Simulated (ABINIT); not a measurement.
Write the native input for ABINIT 10.8.3 (patched build) that does the following.

```
Task                : equation of state
Functional          : PBEsol
Potentials or basis : JTH PAW PBE v2.0
Cutoff              : 707 eV
k mesh              : 11 × 11 × 7
Occupations         : fermi-dirac, width 0.05 eV
Spin                : collinear spin, ferromagnetic start
Starting moments    : [1.0, 2.0] μB
Fine-grid cutoff    : 1306.15 eV
```

The system is CoMo.

```
Mo Co
1.0
     2.69493    0.00000    0.00000
    -1.34746    2.33388    0.00000
     0.00000    0.00000    4.18362
Mo Co
1 1
Cartesian
  0.0000 1.5559 0.0000
  1.3475 0.7780 2.0918
```

The cell comes from a database or a generator and needn't be the stable form of this composition.

One way to write it, as run:

run.abi

```
# Datasets: one volume each
ndtset 7
getwfk -1
scalecart1 3*0.9795861087
scalecart2 3*0.9864848297
scalecart3 3*0.9932883884
scalecart4 3*1.0000000000
scalecart5 3*1.0066227096
scalecart6 3*1.0131594038
scalecart7 3*1.0196128224

# Pseudopotentials
pp_dirpath "./"
pseudos "Mo.GGA_PBE-JTH.xml, Co.GGA_PBE-JTH.xml"

# Structure
acell 3*1.0 Angstrom
rprim
     2.6949279053     0.0000000000     0.0000000000
    -1.3474639526     2.3338760273     0.0000000000
     0.0000000000     0.0000000000     4.1836180000
ntypat 2
znucl 42 27
natom 2
typat 1 2
xred
     0.3333333333     0.6666666667     0.0000000000
     0.6666666667     0.3333333333     0.5000000000

# Plane-wave basis
ecut 26.0
pawecutdg 48.0
pawxcdev 0

# k points
kptopt 1
ngkpt 11 11 7
nshiftk 1
shiftk 0.0 0.0 0.0

# Exchange and correlation
ixc -116133

# Bands and occupations
nband 21
occopt 3
tsmear 0.05 eV

# Spin
nsppol 2
spinat
     0.0000000000     0.0000000000     1.0000000000
     0.0000000000     0.0000000000     2.0000000000

# SCF cycle
nstep 100
tolvrs 1.0e-9

# Output
iomode 3
prtwf 1
prtden 0
prteig 0
prtebands 0
```

Potentials or basis: JTH PAW PBE v2.0.

Launch:

```console
$ abinit run.abi > log 2>&1
```

It gave:

```yaml
Equilibrium_volume: 12.80 Å³/atom
Bulk_modulus_at_fixed_shape_and_positions: 266 GPa
Pressure_derivative_of_the_bulk_modulus: 4.4
```

Caveat: pressures at fixed basis lie under the slope of the energies; the cell was scaled at fixed shape and fractional positions, which overstates the stiffness of a crystal with free parameters, most of all of layers and chains; the PAW data sets were made with another functional, which shifts forces and pressure a little.

It took 18 min on 1 thread of Arm Neoverse V1, with other jobs on the host, peak memory 0.23 GiB.
